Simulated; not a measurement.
# SiC: response to strain

Aim: deform SiC (equal xx and yy strain of +1 %) and compute stress, forces and field gradients with LAPW, PAW and all-electron datasets made for the crystal.

Computed with an electronic-structure code (DFT PBEsol, scalar-relativistic, unless a step's input says otherwise).

### 1 The system as given

It takes space group P6_3mc (No. 186, hexagonal). Conventional cell: a = 3.076 Å, b = 3.076 Å, c = 5.048 Å, α = 90.00°, β = 90.00°, γ = 120.00°. Si (site symmetry 3m) is surrounded by 4 C at 1.87 to 1.94 Å. C (site symmetry 3m) is surrounded by 4 Si at 1.87 to 1.94 Å.

Structure file:

```cif
data_structure
_symmetry_space_group_name_H-M 'P 1'
_symmetry_Int_Tables_number 1
_cell_length_a 3.0760
_cell_length_b 3.0760
_cell_length_c 5.0480
_cell_angle_alpha 90.000
_cell_angle_beta 90.000
_cell_angle_gamma 120.000
_cell_volume 41.36
loop_
_atom_site_label
_atom_site_type_symbol
_atom_site_fract_x
_atom_site_fract_y
_atom_site_fract_z
_atom_site_occupancy
Si1 Si 0.33333 0.66667 0.00000 1
Si2 Si 0.66667 0.33333 0.50000 1
C1 C 0.33333 0.66667 0.38500 1
C2 C 0.66667 0.33333 0.88500 1
```

Atoms are numbered in the order of the input: Si1, Si2, C3, C4.

### 2 After the deformation

Space group P6_3mc before, P6_3mc after.

### 3 All-electron LAPW

The input, input.yaml:

```yaml
crystal:
  lattice:
    - [3.1067581885, 0.0, 0.0]
    - [-1.5533790942, 2.6905315147, 0.0]
    - [0.0, 0.0, 5.048]
  atoms:
    - { symbol: Si, position: [0.3333333333, 0.6666666667, 0.0] }
    - { symbol: Si, position: [0.6666666667, 0.3333333333, 0.5] }
    - { symbol: C, position: [0.3333333333, 0.6666666667, 0.385] }
    - { symbol: C, position: [0.6666666667, 0.3333333333, 0.885] }
kpoints:
  mp_grid: { grid: [15, 15, 8] }
  band_path:
    path:
      - [0.0, 0.0, 0.0]
      - [0.5, 0.0, 0.0]
      - [0.3333333333, 0.3333333333, 0.0]
      - [0.0, 0.0, 0.0]
      - [0.0, 0.0, 0.5]
      - [0.5, 0.0, 0.5]
      - [0.3333333333, 0.3333333333, 0.5]
      - [0.0, 0.0, 0.5]
      - [0.5, 0.0, 0.5]
    npoints: 5
scf:
  occupations: { method: fermi_dirac, width: 0.08 }
hamiltonian:
  xc: pbesol
  pseudopotentials: { kind: all_electron, lapw: { basis_error: 0.001 } }
output:
  forces: true
  stress: true
  eigenvalues: true
```

On the command line:

```console
> dft run input.yaml --threads 1 --pin off --max-ram 4096MiB --backend cpu --events-out ev --progress --plain --runs-dir out
```

The program printed (excerpt; [...] marks lines left out):

```text
LAPW: plane waves up to 9.578 Å⁻¹, error target 1.0e-3 eV per atom; small_component_spin mean_spin; C in spheres of 0.884 Å, 6 of its electrons in bands, Dirac shells []; Si in spheres of 1.001 Å, 12 of its electrons in bands, Dirac shells []
[...]
Pseudopotentials: kind: all_electron
Pseudopotential: Si, LAPW, valence charge 12, Koelling and Harmon's equation, gaussian nucleus
Pseudopotential: C, LAPW, valence charge 6, Koelling and Harmon's equation, gaussian nucleus
Functional definition: PBEsol
[...]
Crystal: 4 atoms, lattice volume = 42.195 Å³
Basis set: ecut = 349.51462107563856 eV, 615 PW (Γ), exchange–correlation at level 2
Bands: 22, of which v1, the nominal top of the filled ones, is band 18 counted from 1 (17 counted from 0)
Symmetry: 12 space group operations
Space group: P63mc (ITA 186), of the structure as read, at distance tolerance 3.5e-5 Å
k-points: 135 of 1800 (time reversal used)
[...]
SCF iter   1: F=—  HF=-17825.767312 eV  |F-HF|=—  |Δ(HF+E_count)|=         —  Δρ=1.36e-1  dr2=9.34e0  ethr=2.59e-2  ⟨swp⟩=2.0  Hψ=20901  notcnv=0
[...]
the basis was enlarged: its passes take 372.0 KiB over the memory plan, 1 of 1 planned eigensolver slots
[...]
SCF iter   8: F=-17822.157850 eV  HF=-17822.157850 eV  |F-HF|=5.58e-9  |Δ(HF+E_count)|=   1.61e-7  Δρ=4.82e-6  dr2=8.08e-9  ethr=5.36e-10  ⟨swp⟩=3.0  Hψ=8081  notcnv=0
[...]
NSCF: frozen V_eff on 41 k-points
SCF converged after 8 iterations
Free energy (F): -17822.157850 eV
[...]
E sigma→0 (E₀):  -17822.157850 eV
Entropy (-TS):   -0.000000 eV (-0.000 meV/atom)
Fermi energy:    11.865975 eV
[...]
--- Forces (eV/Å), atoms counted from 1 ---
  atom   1  Si    -0.00000000    -0.00000000     0.64665343
  atom   2  Si     0.00000000     0.00000000     0.64665343
  atom   3  C     -0.00000000    -0.00000000    -0.64664383
  atom   4  C      0.00000000     0.00000000    -0.64664383
[...]
--- Stress (GPa, compression-positive) ---
       -4.514191      -0.000000       0.000000
       -0.000000      -4.514191      -0.000000
       -0.000000      -0.000000      -3.707428
  P = ⅓ Tr σ = -4.2453 GPa (-42.453 kbar)
--- Band table (eV; the first three rows and the last of 135) ---
  k-point 0: bands = ["-251.8848", "-251.8848", "-122.3708", "-122.3707", "-78.6675", "-78.6660", "-78.6468", "-78.6468", "-78.6466", "-78.6466", "-4.8558", "-1.3107", "2.1001", "9.1194", "9.1194", "10.4459", "10.4459", "10.7641", "14.9614", "16.6204", "16.9636", "16.9636"]
[...]
```

Run time: 76 s. Hardware: 1 thread of Arm Neoverse V2, shared host; peak memory 0.55 GiB.

This run gives: pressure -4.25 GPa; gap 2.19 eV, indirect from Γ to K; largest force 0.647 eV/Å.

### 4 PAW with frozen cores

The input, input.yaml:

```yaml
crystal:
  lattice:
    - [3.1067581885, 0.0, 0.0]
    - [-1.5533790942, 2.6905315147, 0.0]
    - [0.0, 0.0, 5.048]
  atoms:
    - { symbol: Si, position: [0.3333333333, 0.6666666667, 0.0] }
    - { symbol: Si, position: [0.6666666667, 0.3333333333, 0.5] }
    - { symbol: C, position: [0.3333333333, 0.6666666667, 0.385] }
    - { symbol: C, position: [0.6666666667, 0.3333333333, 0.885] }
kpoints:
  mp_grid: { grid: [15, 15, 8] }
scf:
  occupations: { method: fermi_dirac, width: 0.08 }
hamiltonian:
  xc: pbesol
  pseudopotentials: { kind: paw }
output:
  forces: true
  stress: true
  eigenvalues: true
  efg: { contact_densities: true }
  write_density: true
  write_potential: true
  elf: true
  volumetric_format: npy
```

On the command line:

```console
> dft run input.yaml --threads 1 --pin off --max-ram 4096MiB --backend cpu --events-out ev --progress --plain --runs-dir out
```

The program printed:

```text
Engine: dft
Pseudopotentials: kind: paw
Pseudopotential: Si, paw, valence charge 4, recommended cutoff 420 eV (normal)
Pseudopotential: C, paw, valence charge 4, recommended cutoff 420 eV (normal)
Functional definition: PBEsol
  exchange = pbesol_x
  correlation = pbesol_c
Crystal: 4 atoms, lattice volume = 42.195 Å³
Basis set: ecut = 420 eV, 833 PW (Γ), exchange–correlation on 48×48×72 points (8 copies of the dense FFT grid, shifted against one another)
Bands: 12, of which v1, the nominal top of the filled ones, is band 8 counted from 1 (7 counted from 0)
Symmetry: 12 space group operations
Space group: P63mc (ITA 186), of the structure as read, at distance tolerance 3.5e-5 Å
k-points: 135 of 1800 (time reversal used)
Non-local potential: Si, projectors of the file, l = 0: 2, l = 1: 2, l = 2: 2
Non-local potential: C, projectors of the file, l = 0: 2, l = 1: 2, l = 2: 1
PAW form: soft (Blöchl's): semilocal exchange-correlation on the pseudo side does not see the compensation charge
PAW frozen core: Si, regenerated for the run's functional, and the local potential with it (the file was generated under x = pbe(κ = 0.804, μ = 0.2195149727645171), c = pbe(β = 0.06672455060314922))
PAW frozen core: C, regenerated for the run's functional, and the local potential with it (the file was generated under x = pbe(κ = 0.804, μ = 0.2195149727645171), c = pbe(β = 0.06672455060314922))
PAW one-centre angular grid: Si, 110 points (default); XC on 64 Gauss nodes
PAW one-centre angular grid: C, 110 points (default); XC on 64 Gauss nodes
Initial density: superposition of atomic densities (neutral atoms: chi_scale 0, normalization atom), corrected by the library's trained network
Initial wavefunctions: pseudopotential atomic-orbital guess
Functional: x = pbesol(κ = 0.804, μ = 0.12345679012345678), c = pbesol(β = 0.046)
SCF iter   1: F=—  HF=-1737.372322 eV  |F-HF|=—  |Δ(HF+E_count)|=         —  Δρ=8.42e-3  dr2=3.70e-2  ethr=1.77e-3  ⟨swp⟩=5.1  Hψ=10555  notcnv=0
preconditioner: auto → none  [insulator: Δε(μ)=2.071 eV  Ē_g=11.654 eV  σ=0.080 eV  W_gap=1.00  n_scr=2 (ndim 8)  ℏωp=22.9 eV  f_vac=0.000  D(μ)=0.00/eV (n_scr^D=0)  ε∞_Penn≈4.8]
SCF iter   2: F=—  HF=-1737.362224 eV  |F-HF|=—  |Δ(HF+E_count)|=   1.01e-2  Δρ=2.46e-3  dr2=2.12e-3  ethr=2.31e-4  ⟨swp⟩=2.6  Hψ=4026  notcnv=0
SCF iter   3: F=—  HF=-1737.361641 eV  |F-HF|=—  |Δ(HF+E_count)|=   5.83e-4  Δρ=7.54e-4  dr2=1.80e-4  ethr=1.32e-5  ⟨swp⟩=2.1  Hψ=2485  notcnv=0
SCF iter   4: F=—  HF=-1737.361635 eV  |F-HF|=—  |Δ(HF+E_count)|=   6.03e-6  Δρ=1.08e-4  dr2=2.48e-6  ethr=1.13e-6  ⟨swp⟩=2.0  Hψ=2698  notcnv=0
SCF iter   5: F=—  HF=-1737.361645 eV  |F-HF|=—  |Δ(HF+E_count)|=   1.07e-5  Δρ=1.02e-5  dr2=3.74e-8  ethr=1.55e-8  ⟨swp⟩=2.1  Hψ=2715  notcnv=0
SCF iter   6: F=-1737.361645 eV  HF=-1737.361645 eV  |F-HF|=4.23e-10  |Δ(HF+E_count)|=   8.92e-9  Δρ=3.02e-6  dr2=2.29e-9  ethr=2.33e-10  ⟨swp⟩=5.5  Hψ=9198  notcnv=0
SCF 1 converged in 6 iterations: F = -1737.361645 eV  dr2 = 2.29e-9
SCF converged after 6 iterations
Free energy (F): -1737.361645 eV
Harris-Foulkes:  -1737.361645 eV  (|F-HF|=4.23e-10)
Internal energy: -1737.361645 eV  (E = F + TS)
E sigma→0 (E₀):  -1737.361645 eV
Entropy (-TS):   -0.000000 eV (-0.000 meV/atom)
Fermi energy:    10.609339 eV
--- Per-component energies (eV) ---
  E_band       = 53.131270
  E_kinetic    = 268.623448
  E_local      = -212.046631  (includes V_loc(G=0)·N_el)
  E_nonlocal   = 103.403085
  E_hartree    = 64.518145
  E_xc         = -208.604494
  E_vxc        = -217.485367  (∫ρ·V_xc dr)
  E_paw        = -1188.476144  (= ΣΔE_a)
  E_vpaw       = -18.399264  (= ΣTr[D̂ρ^β])
  E_aug_tail   = 0.000026  (compensation charges beyond the density's cutoff)
  E_ewald      = -564.884403
  E_core_change = 0.105322  (= ΣΔE_core)
  E_smearing   = -0.000000  (= −TS)
  E_closure    = 0.000000  (closes the sum)
  Σ components = -1737.361645   (vs F -1737.361645, Δ=0.00e0)
--- Forces (eV/Å), atoms counted from 1 ---
  atom   1  Si    -0.00000000    -0.00000000     0.64760645
  atom   2  Si     0.00000000     0.00000000     0.64760645
  atom   3  C     -0.00000000    -0.00000000    -0.64760932
  atom   4  C      0.00000000     0.00000000    -0.64760932
  max |Σ_I F_I| component: 5.74e-6 eV/Å
--- Stress (GPa, compression-positive) ---
       -4.467405       0.000000       0.000000
        0.000000      -4.467405       0.000000
        0.000000      -0.000000      -3.693354
  P = ⅓ Tr σ = -4.2094 GPa (-42.094 kbar)
--- PAW observables at the nuclei: V_zz in 10²¹ V/m², potentials from the cell's mean, atoms counted from 1 ---
  atom   1  Si V_zz =    +1.322305   η = 0.0000   by run symmetry: allowed
            electrostatic potential = -1361.716802 V   contact ρ = 12757.894965 e/Å³
  atom   2  Si V_zz =    +1.322305   η = 0.0000   by run symmetry: allowed
            electrostatic potential = -1361.716802 V   contact ρ = 12757.894965 e/Å³
  atom   3  C  V_zz =    +0.086652   η = 0.0000   by run symmetry: allowed
            electrostatic potential = -418.015821 V   contact ρ = 859.831470 e/Å³
  atom   4  C  V_zz =    +0.086652   η = 0.0000   by run symmetry: allowed
            electrostatic potential = -418.015821 V   contact ρ = 859.831470 e/Å³
--- Band table (eV; the first three rows and the last of 135) ---
  k-point 0: bands = ["-6.1121", "-2.5663", "0.8438", "7.8633", "7.8633", "9.1887", "9.1887", "9.5072", "13.7018", "15.3536", "15.7097", "15.7097"]
  k-point 1: bands = ["-6.0357", "-2.8916", "1.2946", "7.9069", "7.9069", "9.0603", "9.1300", "9.1300", "13.7741", "15.6757", "15.7342", "15.7342"]
  k-point 2: bands = ["-5.8076", "-3.5687", "2.3436", "7.9644", "8.0324", "8.0324", "8.9660", "8.9660", "13.9895", "15.8322", "15.8322", "15.9798"]
  k-point 134: bands = ["-1.3644", "-1.3644", "1.5404", "1.5404", "3.6612", "3.6612", "7.7649", "7.7649", "14.1989", "14.1989", "15.3544", "15.3544"]
```

It took 9.2 s on 1 thread of Arm Neoverse V2, shared host; peak memory 0.38 GiB.

This run gives: pressure -4.21 GPa; gap on the k mesh 2.19 eV; largest force 0.648 eV/Å; Vzz Si1 1.32 (η = 0.00), C3 0.09 (η = 0.00) (10²¹ V/m²).

Density in a lattice plane of the grid's cell (edges 3.11 and 5.05 Å, at 0.333 of the third edge), which holds Si and C.

Ten even steps from ' ' (0.07 e/Å³) to '@' (1.79 e/Å³):
```
::......::::==**%%@@%%##++--
::........--==##@@@@@@@@**==
::..    ..::==**@@@@@@%%++--
..        ..--++##%%%%**==::
          ..::--++****==::..
            ..::--====--::..
            ..::::----::....
          ..................
................        ....
::........::::..        ..::
::::::::::::::..      ..::::
::::::::::::::::..    ..::::
::::::::::::................
..............          ....
  ......                    
                            
                            
              ............  
..............::::::::::::..
::........::--==++++++++--::
```
Columns run along the first of these edges and rows up along the second, over one cell in 14 and 20 even steps from the bottom left corner. Atoms in the plane (fractional): Si at (0.67, 0.50), C at (0.67, 0.89).

ELF in the same plane.

Ten even steps from '0' (0.07) to '9' (0.91):
```
86447898634689
86346887300488
74235787301478
53113677766777
31002468999886
20001368999975
10001247899863
32222333454433
55455542121125
87677763133147
87778874211268
87777875211368
76666765322467
55555543212234
34544321000112
23443110000001
12332110000001
32222333333333
54224677666676
85336888777888
```
Columns run along the first of these edges and rows up along the second, over one cell in 14 and 20 even steps from the bottom left corner. Atoms in the plane (fractional): Si at (0.67, 0.50), C at (0.67, 0.89).

Both are smooth fields of the valence electrons: close to the nuclei they are not physical.

Outside the cores ELF peaks at 0.93 on the C–Si line, 0.9 Å from C.

(Part 1 of 2 ends here.)
